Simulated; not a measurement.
# GeSb2O: from a guess to a relaxed structure, part 2 of 3

Where does this trial cell of GeSb2O go when cell and atoms are let free?

DFT PBE, scalar-relativistic, plane waves, PAW. Earlier steps stand in the parts before.

### Step 4. Another rough relaxation

The end of the coarse run is made exact in the group found at a tolerance of 0.06 Å and reduced to its primitive cell.

Input file input.yaml:

```yaml
crystal:
  lattice:
    - [5.2859750559, 0.0, 0.0]
    - [0.0, 5.2859750559, 0.0]
    - [0.0, 0.0, 3.0467964349]
  atoms:
    - { symbol: Ge, position: [0.0, 0.0, 0.0] }
    - { symbol: Sb, position: [0.5, 0.0, 0.0] }
    - { symbol: Sb, position: [0.0, 0.5, 0.0] }
    - { symbol: O, position: [0.5, 0.5, 0.5] }
basis:
  ecutwfc: 420
kpoints:
  mp_grid: { grid: [4, 4, 6] }
hamiltonian:
  xc: pbe
scf:
  occupations: { method: gaussian, width: 0.1 }
  lower_state_search: "off"
output:
  forces: true
  stress: true
  eigenvalues: true
relax:
  adjacent_minimum: "off"
  f_tol: 0.04
  max_steps: 70
  cell: { stress_tol: 0.4 }
```

Launch:

```bash
$ dft run input.yaml --threads 1 --pin off --max-ram 2560MiB --backend cpu --events-out ev --progress --plain --runs-dir out
```

The program printed:

```text
Warning: RAYON_NUM_THREADS=1 ignored (pool sized by the plan → 1); use --threads N
Engine: dft, x86_64-unknown-linux-gnu
Pseudopotentials: kind: paw
Pseudopotential: Ge, paw, valence charge 14, recommended cutoff 420 eV (normal), Ge.paw
Pseudopotential: Sb, paw, valence charge 15, recommended cutoff 420 eV (normal), Sb.paw
Pseudopotential: O, paw, valence charge 6, recommended cutoff 420 eV (normal), O.paw
Functional definition: PBE
  parameter kappa = 0.804
  parameter beta = 0.06672455060314922
  exchange = pbe_x(kappa = kappa, mu = beta*pi^2/3)
  correlation = pbe_c(beta = beta)
Crystal: 4 atoms, lattice volume = 85.132 Å³
Basis set: ecut = 420 eV, 1683 PW (Γ), exchange–correlation on 72×72×48 points (8 copies of the dense FFT grid, shifted against one another)
Bands: 30, of which v1, the nominal top of the filled ones, is band 25 counted from 1 (24 counted from 0)
Symmetry: 16 space group operations
Space group: P4/mmm (ITA 123), of the structure as read, at distance tolerance 4.4e-5 Å
k-points: 24 of 96
Non-local potential: Ge, projectors of the file, l = 0: 2, l = 1: 2, l = 2: 3, l = 3: 1
Non-local potential: Sb, projectors of the file, l = 0: 2, l = 1: 2, l = 2: 2, l = 3: 2
Non-local potential: O, projectors of the file, l = 0: 2, l = 1: 2, l = 2: 1
PAW form: soft (Blöchl's): semilocal exchange-correlation on the pseudo side does not see the compensation charge
PAW one-centre angular grid: Ge, 590 points (default); XC on 64 Gauss nodes
PAW one-centre angular grid: Sb, 590 points (default); XC on 64 Gauss nodes
PAW one-centre angular grid: O, 110 points (default); XC on 64 Gauss nodes
Initial density: superposition of atomic densities (neutral atoms: chi_scale 0, normalization atom), corrected by the library's trained network
Initial wavefunctions: pseudopotential atomic-orbital guess
Functional: x = pbe(κ = 0.804, μ = 0.2195149727645171), c = pbe(β = 0.06672455060314922)
SCF iter   1: F=—  HF=-17827.266193 eV  |F-HF|=—  |Δ(HF+E_count)|=         —  Δρ=6.13e-3  dr2=7.01e-2  ethr=1.77e-3  ⟨swp⟩=6.8  Hψ=3124  notcnv=0
preconditioner: auto → Kerker (q_TF=auto, 2.497 Å⁻¹)  [metal: Δε(μ)=0.064 eV  Ē_g=8.331 eV  σ=0.100 eV  W_gap=0.34  n_scr=22 (ndim 8)  ℏωp=18.0 eV  f_vac=0.000  D(μ)=2.27/eV (n_scr^D=10)]
SCF iter   2: F=—  HF=-17827.258044 eV  |F-HF|=—  |Δ(HF+E_count)|=   8.15e-3  Δρ=3.20e-3  dr2=2.63e-2  ethr=1.40e-4  ⟨swp⟩=1.1  Hψ=914  notcnv=0
SCF iter   3: F=—  HF=-17827.253735 eV  |F-HF|=—  |Δ(HF+E_count)|=   4.31e-3  Δρ=1.00e-3  dr2=1.72e-3  ethr=5.25e-5  ⟨swp⟩=2.1  Hψ=852  notcnv=0
SCF iter   4: F=—  HF=-17827.253018 eV  |F-HF|=—  |Δ(HF+E_count)|=   7.17e-4  Δρ=4.94e-4  dr2=5.16e-4  ethr=3.44e-6  ⟨swp⟩=2.0  Hψ=980  notcnv=0
SCF iter   5: F=—  HF=-17827.252884 eV  |F-HF|=—  |Δ(HF+E_count)|=   1.34e-4  Δρ=1.90e-4  dr2=4.22e-5  ethr=1.03e-6  ⟨swp⟩=2.0  Hψ=1058  notcnv=0
SCF iter   6: F=—  HF=-17827.252868 eV  |F-HF|=—  |Δ(HF+E_count)|=   1.62e-5  Δρ=7.92e-5  dr2=9.89e-6  ethr=8.44e-8  ⟨swp⟩=2.3  Hψ=953  notcnv=0
SCF iter   7: F=—  HF=-17827.252868 eV  |F-HF|=—  |Δ(HF+E_count)|=   3.18e-7  Δρ=2.10e-5  dr2=7.59e-7  ethr=1.98e-8  ⟨swp⟩=2.0  Hψ=931  notcnv=0
SCF iter   8: F=-17827.252868 eV  HF=-17827.252868 eV  |F-HF|=1.11e-8  |Δ(HF+E_count)|=   1.10e-7  Δρ=5.74e-6  dr2=4.52e-8  ethr=2.00e-10  ⟨swp⟩=5.5  Hψ=3317  notcnv=0
SCF 1 converged in 8 iterations: F = -17827.252868 eV  dr2 = 4.52e-8
relax step   1: F+E_penalty+E_count = -17827.25286815 eV  Δ(F+E_penalty+E_count) = +0.000e0 eV  max|allowed force component| = 4.467e-29 eV/Å  Δτ_max = 0.0000 Å  P = +0.533 GPa  Ω = 85.132 Å³  (8 SCF iters, dr2 threshold 1.00e-7 eV, accepted)
Crystal: 4 atoms, lattice volume = 84.383 Å³
Basis set: ecut = 420 eV, 1645 PW (Γ), exchange–correlation on 72×72×48 points (8 copies of the dense FFT grid, shifted against one another)
Initial density: handed on by an earlier stage of this run
Initial wavefunctions: those handed on with the density
iter 1 solved again at ethr=1.44e-4 eV; its pass at ethr=3.10e-3 eV (dr2=7.21e-2 eV) is discarded
SCF iter   1: F=—  HF=-17827.349090 eV  |F-HF|=—  |Δ(HF+E_count)|=         —  Δρ=7.62e-3  dr2=7.40e-2  ethr=1.44e-4  ⟨swp⟩=1.4  Hψ=4087  notcnv=0
preconditioner: auto → Resta (q_TF=auto, 2.500 Å⁻¹)  ε∞=5.7  [insulator: Δε(μ)=0.185 eV  Ē_g=8.369 eV  σ=0.100 eV  W_gap=0.79  n_scr=22 (ndim 8)  ℏωp=18.1 eV  f_vac=0.000  D(μ)=1.41/eV (n_scr^D=8)  ε∞_Penn≈5.7]
SCF iter   2: F=—  HF=-17827.342758 eV  |F-HF|=—  |Δ(HF+E_count)|=   6.33e-3  Δρ=4.01e-3  dr2=1.98e-2  ethr=1.44e-4  ⟨swp⟩=1.0  Hψ=720  notcnv=0
SCF iter   3: F=—  HF=-17827.339892 eV  |F-HF|=—  |Δ(HF+E_count)|=   2.87e-3  Δρ=5.16e-4  dr2=2.23e-4  ethr=3.97e-5  ⟨swp⟩=1.5  Hψ=743  notcnv=0
SCF iter   4: F=—  HF=-17827.339965 eV  |F-HF|=—  |Δ(HF+E_count)|=   7.35e-5  Δρ=1.60e-4  dr2=1.83e-5  ethr=4.46e-7  ⟨swp⟩=2.0  Hψ=915  notcnv=0
SCF iter   5: F=—  HF=-17827.339971 eV  |F-HF|=—  |Δ(HF+E_count)|=   5.99e-6  Δρ=5.72e-5  dr2=2.31e-6  ethr=3.66e-8  ⟨swp⟩=2.0  Hψ=1071  notcnv=0
SCF iter   6: F=—  HF=-17827.339970 eV  |F-HF|=—  |Δ(HF+E_count)|=   1.65e-6  Δρ=2.29e-5  dr2=4.06e-7  ethr=8.00e-10  ⟨swp⟩=7.0  Hψ=3257  notcnv=0
SCF iter   7: F=-17827.339970 eV  HF=-17827.339970 eV  |F-HF|=1.71e-9  |Δ(HF+E_count)|=   6.12e-8  Δρ=5.28e-6  dr2=3.25e-8  ethr=8.00e-10  ⟨swp⟩=4.6  Hψ=2537  notcnv=0
SCF 2 converged in 7 iterations: F = -17827.339970 eV  dr2 = 3.25e-8
relax step   2: F+E_penalty+E_count = -17827.33996967 eV  Δ(F+E_penalty+E_count) = -8.710e-2 eV  max|allowed force component| = 1.188e-29 eV/Å  Δτ_max = 0.0000 Å  P = +0.533 GPa  Ω = 84.383 Å³  energy of the carried Pulay correction = +9.906e-4 eV  (7 SCF iters, dr2 threshold 4.00e-7 eV, accepted)
Crystal: 4 atoms, lattice volume = 85.246 Å³
Basis set: ecut = 420 eV, 1657 PW (Γ), exchange–correlation on 72×72×48 points (8 copies of the dense FFT grid, shifted against one another)
iter 1 solved again at ethr=3.90e-5 eV; its pass at ethr=3.10e-3 eV (dr2=1.95e-2 eV) is discarded
SCF iter   1: F=—  HF=-17827.359871 eV  |F-HF|=—  |Δ(HF+E_count)|=         —  Δρ=3.73e-3  dr2=1.96e-2  ethr=3.90e-5  ⟨swp⟩=1.1  Hψ=4084  notcnv=0
preconditioner: auto → Resta (q_TF=auto, 2.496 Å⁻¹)  ε∞=5.7  [insulator: Δε(μ)=0.105 eV  Ē_g=8.332 eV  σ=0.100 eV  W_gap=0.52  n_scr=22 (ndim 8)  ℏωp=18.0 eV  f_vac=0.000  D(μ)=1.17/eV (n_scr^D=4)  ε∞_Penn≈5.7]
SCF iter   2: F=—  HF=-17827.358093 eV  |F-HF|=—  |Δ(HF+E_count)|=   1.78e-3  Δρ=1.68e-3  dr2=4.92e-3  ethr=3.90e-5  ⟨swp⟩=1.0  Hψ=721  notcnv=0
SCF iter   3: F=—  HF=-17827.357420 eV  |F-HF|=—  |Δ(HF+E_count)|=   6.73e-4  Δρ=1.92e-4  dr2=7.09e-5  ethr=9.84e-6  ⟨swp⟩=1.4  Hψ=735  notcnv=0
SCF iter   4: F=—  HF=-17827.357428 eV  |F-HF|=—  |Δ(HF+E_count)|=   8.06e-6  Δρ=5.32e-5  dr2=2.38e-6  ethr=1.42e-7  ⟨swp⟩=2.0  Hψ=958  notcnv=0
SCF iter   5: F=—  HF=-17827.357428 eV  |F-HF|=—  |Δ(HF+E_count)|=   4.59e-7  Δρ=2.71e-5  dr2=4.56e-7  ethr=4.75e-9  ⟨swp⟩=2.0  Hψ=1059  notcnv=0
SCF iter   6: F=-17827.357428 eV  HF=-17827.357428 eV  |F-HF|=3.70e-9  |Δ(HF+E_count)|=   4.83e-7  Δρ=5.50e-6  dr2=3.31e-8  ethr=8.00e-10  ⟨swp⟩=5.5  Hψ=2922  notcnv=0
SCF 3 converged in 6 iterations: F = -17827.357428 eV  dr2 = 3.31e-8
relax step   3: F+E_penalty+E_count = -17827.35742790 eV  Δ(F+E_penalty+E_count) = -1.746e-2 eV  max|allowed force component| = 2.426e-29 eV/Å  Δτ_max = 0.0000 Å  P = -0.232 GPa  Ω = 85.246 Å³  energy of the carried Pulay correction = -3.051e-5 eV  (6 SCF iters, dr2 threshold 4.00e-7 eV, accepted)
Crystal: 4 atoms, lattice volume = 84.894 Å³
iter 1 solved again at ethr=2.41e-6 eV; its pass at ethr=3.10e-3 eV (dr2=1.20e-3 eV) is discarded
SCF iter   1: F=—  HF=-17827.359124 eV  |F-HF|=—  |Δ(HF+E_count)|=         —  Δρ=9.00e-4  dr2=1.20e-3  ethr=2.41e-6  ⟨swp⟩=2.0  Hψ=3696  notcnv=0
preconditioner: auto → Resta (q_TF=auto, 2.498 Å⁻¹)  ε∞=5.7  [insulator: Δε(μ)=0.160 eV  Ē_g=8.337 eV  σ=0.100 eV  W_gap=0.67  n_scr=22 (ndim 8)  ℏωp=18.0 eV  f_vac=0.000  D(μ)=0.99/eV (n_scr^D=4)  ε∞_Penn≈5.7]
SCF iter   2: F=—  HF=-17827.359015 eV  |F-HF|=—  |Δ(HF+E_count)|=   1.09e-4  Δρ=4.07e-4  dr2=3.12e-4  ethr=2.40e-6  ⟨swp⟩=1.0  Hψ=722  notcnv=0
SCF iter   3: F=—  HF=-17827.358981 eV  |F-HF|=—  |Δ(HF+E_count)|=   3.48e-5  Δρ=5.09e-5  dr2=5.36e-6  ethr=6.25e-7  ⟨swp⟩=1.2  Hψ=724  notcnv=0
SCF iter   4: F=—  HF=-17827.358980 eV  |F-HF|=—  |Δ(HF+E_count)|=   6.94e-7  Δρ=2.04e-5  dr2=3.33e-7  ethr=1.07e-8  ⟨swp⟩=2.0  Hψ=1066  notcnv=0
iter 5 did not close the SCF: its close was put off for the readings that it lacked (scf_convergence_deferred on its scf_iter line)
SCF iter   5: F=-17827.358980 eV  HF=-17827.358980 eV  |F-HF|=1.24e-8  |Δ(HF+E_count)|=   2.11e-7  Δρ=8.28e-6  dr2=6.15e-8  ethr=6.65e-10  ⟨swp⟩=2.0  Hψ=1055  notcnv=0
SCF iter   6: F=-17827.358980 eV  HF=-17827.358980 eV  |F-HF|=1.68e-9  |Δ(HF+E_count)|=   9.37e-9  Δρ=2.17e-6  dr2=2.50e-9  ethr=1.23e-10  ⟨swp⟩=2.1  Hψ=2457  notcnv=0
SCF 4 converged in 6 iterations: F = -17827.358980 eV  dr2 = 2.50e-9
relax step   4: F+E_penalty+E_count = -17827.35897980 eV  Δ(F+E_penalty+E_count) = -1.552e-3 eV  max|allowed force component| = 1.610e-29 eV/Å  Δτ_max = 0.0000 Å  P = +0.047 GPa  Ω = 84.894 Å³  energy of the carried Pulay correction = +3.738e-4 eV  (6 SCF iters, dr2 threshold 4.00e-7 eV, accepted)
Basis set: ecut = 420 eV, 1657 PW (Γ), exchange–correlation on 72×72×40 points (8 copies of the dense FFT grid, shifted against one another)
Initial wavefunctions: pseudopotential atomic-orbital guess (no wavefunctions were taken with the density)
iter 1 solved again at ethr=2.86e-7 eV; its pass at ethr=3.10e-3 eV (dr2=1.43e-4 eV) is discarded
SCF iter   1: F=—  HF=-17827.357801 eV  |F-HF|=—  |Δ(HF+E_count)|=         —  Δρ=4.61e-4  dr2=5.34e-6  ethr=2.86e-7  ⟨swp⟩=3.0  Hψ=4866  notcnv=0
preconditioner: auto → Resta (q_TF=auto, 2.498 Å⁻¹)  ε∞=5.7  [insulator: Δε(μ)=0.147 eV  Ē_g=8.341 eV  σ=0.100 eV  W_gap=0.65  n_scr=22 (ndim 8)  ℏωp=18.0 eV  f_vac=0.000  D(μ)=1.01/eV (n_scr^D=4)  ε∞_Penn≈5.7]
SCF iter   2: F=—  HF=-17827.359049 eV  |F-HF|=—  |Δ(HF+E_count)|=   1.25e-3  Δρ=2.33e-4  dr2=1.21e-6  ethr=1.07e-8  ⟨swp⟩=2.0  Hψ=862  notcnv=0
SCF iter   3: F=—  HF=-17827.359440 eV  |F-HF|=—  |Δ(HF+E_count)|=   3.91e-4  Δρ=1.18e-5  dr2=1.52e-8  ethr=2.43e-9  ⟨swp⟩=2.0  Hψ=956  notcnv=0
iter 4 did not close the SCF: its close was put off for the readings that it lacked (scf_convergence_deferred on its scf_iter line)
SCF iter   4: F=-17827.359440 eV  HF=-17827.359440 eV  |F-HF|=8.33e-10  |Δ(HF+E_count)|=   8.03e-7  Δρ=1.56e-6  dr2=1.32e-9  ethr=3.04e-11  ⟨swp⟩=2.0  Hψ=1080  notcnv=0
iter 5 did not close the SCF: its close was put off for the readings that it lacked (scf_convergence_deferred on its scf_iter line)
SCF iter   5: F=-17827.359440 eV  HF=-17827.359440 eV  |F-HF|=2.33e-10  |Δ(HF+E_count)|=  1.20e-10  Δρ=7.70e-7  dr2=3.22e-10  ethr=2.64e-12  ⟨swp⟩=2.0  Hψ=1073  notcnv=0
SCF iter   6: F=-17827.359440 eV  HF=-17827.359440 eV  |F-HF|=2.55e-11  |Δ(HF+E_count)|=  4.37e-10  Δρ=1.45e-7  dr2=1.18e-11  ethr=1.00e-12  ⟨swp⟩=1.8  Hψ=2139  notcnv=0
SCF 5 converged in 6 iterations: F = -17827.359440 eV  dr2 = 1.18e-11
relax step   5: F+E_penalty+E_count = -17827.35944043 eV  Δ(F+E_penalty+E_count) = -4.606e-4 eV  max|allowed force component| = 2.120e-29 eV/Å  Δτ_max = 0.0000 Å  P = +0.047 GPa  Ω = 84.894 Å³  stress off target by 6.15e-2 GPa  SCF on the basis re-selected at this cell (its energy is not comparable with the rows above)  (6 SCF iters)
basis re-selected at this cell: Δ(F+E_penalty+E_count) = -4.606e-4 eV, ΔP = +0.000 GPa vs the last step (what re-selecting the basis moved, of the pressure what is left beyond the Pulay correction that the steps carried, after the strain that the cell walked since its last selection, with what the two solves' SCF thresholds leave and, on support functions, any second-order correction that the steps lacked; it is no measure of the basis error at this ecutwfc). The dense FFT grid was sized anew with the basis: this SCF ran on 36×36×20 points, the steps before it on 36×36×24, so part of this shift can come from that change (see relax.cell in the input reference). This SCF's stress stands 6.15e-2 GPa from its target on what of the cell is left free (relax.cell.stress_tol is 4.00e-1 GPa) and its largest allowed force component is 2.12e-29 eV/Å (relax.f_tol is 4.00e-2 eV/Å): within both
SCF converged after 6 iterations
Free energy (F): -17827.359440 eV
Harris-Foulkes:  -17827.359440 eV  (|F-HF|=2.55e-11)
Internal energy: -17827.354380 eV  (E = F + TS)
E sigma→0 (E₀):  -17827.356910 eV
Entropy (-TS):   -0.005061 eV (-1.265 meV/atom)
Fermi energy:    9.935773 eV
--- Per-component energies (eV) ---
  E_band       = -461.780861
  E_kinetic    = 692.658044
  E_local      = -5654.348662  (includes V_loc(G=0)·N_el)
  E_nonlocal   = 1188.719642
  E_hartree    = 2494.810985
  E_xc         = -424.631202
  E_vxc        = -348.902439  (∫ρ·V_xc dr)
  E_paw        = -11323.762803  (= ΣΔE_a)
  E_vpaw       = -1329.532122  (= ΣTr[D̂ρ^β])
  E_aug_tail   = 0.002574  (compensation charges beyond the density's cutoff)
  E_ewald      = -4800.802959
  E_smearing   = -0.005061  (= −TS)
  E_closure    = -0.000000  (closes the sum)
  Σ components = -17827.359440   (vs F -17827.359440, Δ=0.00e0)
--- Forces (eV/Å), atoms counted from 1 ---
  atom   1  Ge     0.00000000     0.00000000     0.00000000
  atom   2  Sb     0.00000000     0.00000000     0.00000000
  atom   3  Sb     0.00000000    -0.00000000     0.00000000
  atom   4  O      0.00000000     0.00000000     0.00000000
  max |Σ_I F_I| component: 3.00e-29 eV/Å
--- Stress (GPa, compression-positive) ---
        0.061547      -0.000000       0.000000
       -0.000000       0.061547       0.000000
        0.000000       0.000000       0.017737
  P = ⅓ Tr σ = 0.0469 GPa (0.469 kbar)
--- Band table (eV; the first three rows and the last of 24) ---
  k-point 0: bands = ["-19.7639", "-19.7552", "-19.6886", "-19.6848", "-19.6727", "-19.6575", "-19.5990", "-19.5990", "-19.5449", "-19.5449", "-15.0952", "-15.0600", "-15.0354", "-15.0153", "-15.0153", "-6.3940", "-2.8092", "-0.1258", "3.3364", "3.9800", "3.9800", "7.0766", "7.0766", "9.6483", "11.7747", "11.7747", "13.5018", "13.9891", "16.7524", "17.2003"]
  k-point 1: bands = ["-19.7105", "-19.7020", "-19.6863", "-19.6708", "-19.6583", "-19.6557", "-19.6196", "-19.6196", "-19.5664", "-19.5664", "-15.0702", "-15.0585", "-15.0345", "-15.0242", "-15.0242", "-6.2748", "-2.4107", "0.3467", "3.7478", "4.4005", "4.4005", "7.3844", "7.3844", "8.9053", "10.6298", "11.7747", "11.7747", "13.1911", "13.9210", "15.5795"]
  k-point 2: bands = ["-19.6858", "-19.6817", "-19.6763", "-19.6607", "-19.6607", "-19.6520", "-19.6090", "-19.6090", "-19.5598", "-19.5476", "-15.0554", "-15.0419", "-15.0419", "-15.0326", "-15.0201", "-6.0307", "-1.2787", "1.7367", "4.9093", "5.5026", "5.5026", "6.0908", "8.0220", "8.0220", "8.5011", "8.7638", "11.6101", "11.6520", "11.6520", "14.9831"]
  k-point 23: bands = ["-19.6846", "-19.6777", "-19.6733", "-19.6733", "-19.6647", "-19.6647", "-19.6336", "-19.6259", "-19.4854", "-19.4854", "-15.0670", "-15.0525", "-15.0525", "-15.0344", "-14.9998", "-5.8799", "1.4888", "1.8578", "1.8578", "5.1232", "5.1232", "6.3136", "6.3742", "9.2654", "9.2654", "11.2611", "11.4643", "13.0587", "13.0587", "13.2508"]
--- Relaxed structure (4 steps of the walk, 4 accepted, 1 SCFs on fresh bases) ---
  F+E_penalty+E_count = -17827.35944043 eV   max|allowed force component| = 2.120e-29 eV/Å   (the final SCF, on the basis selected at the relaxed cell)
  cell:  # Å, volume = 84.8939 Å³
    - [5.370703564499788, -7.014921225658363e-34, 0.0]
    - [-7.014921225658363e-34, 5.370703564499788, 0.0]
    - [0.0, 0.0, 2.9431628178454647]
  atoms:
    - { symbol: Ge, position: [-1.3965454708160885e-36, 1.1474800365304167e-36, 0.0] }
    - { symbol: Sb, position: [0.5, -3.4691256918360964e-37, 0.0] }
    - { symbol: Sb, position: [2.1615321618363625e-36, 0.5, 0.0] }
    - { symbol: O, position: [0.5, 0.5, 0.5] }
```

Wall time 22 s (1 thread of Intel Xeon at 2.70GHz, shared host); peak memory 0.42 GiB.

Step by step:

```csv
step,energy from step 1 (eV/cell),largest force component (eV/Å),pressure (GPa),volume (Å³)
1,0.0000,0.0000,0.53,85.13
2,-0.0871,0.0000,0.53,84.38
3,-0.1046,0.0000,-0.23,85.25
4,-0.1061,0.0000,0.05,84.89
5,-0.1066,0.0000,0.05,84.89
```

Step 1 is the start. Step 5 repeats the geometry before it on a plane-wave basis chosen anew for that cell, so its energy need not be comparable with the rows above.

|  | before | after | change |
| --- | --- | --- | --- |
| a (Å) | 5.286 | 5.371 | +1.6 % |
| b (Å) | 5.286 | 5.371 | +1.6 % |
| c (Å) | 3.047 | 2.943 | -3.4 % |
| volume (Å³/atom) | 21.28 | 21.22 | -0.3 % |
| shortest distance (Å) | 2.643 | 2.685 | +1.6 % |
| space group (0.01 Å) | P4/mmm | P4/mmm | same |

Forces and stress were held to the start's 16 operations: a distortion of lower symmetry was not tested.

(Continued in part 3 of 3.)
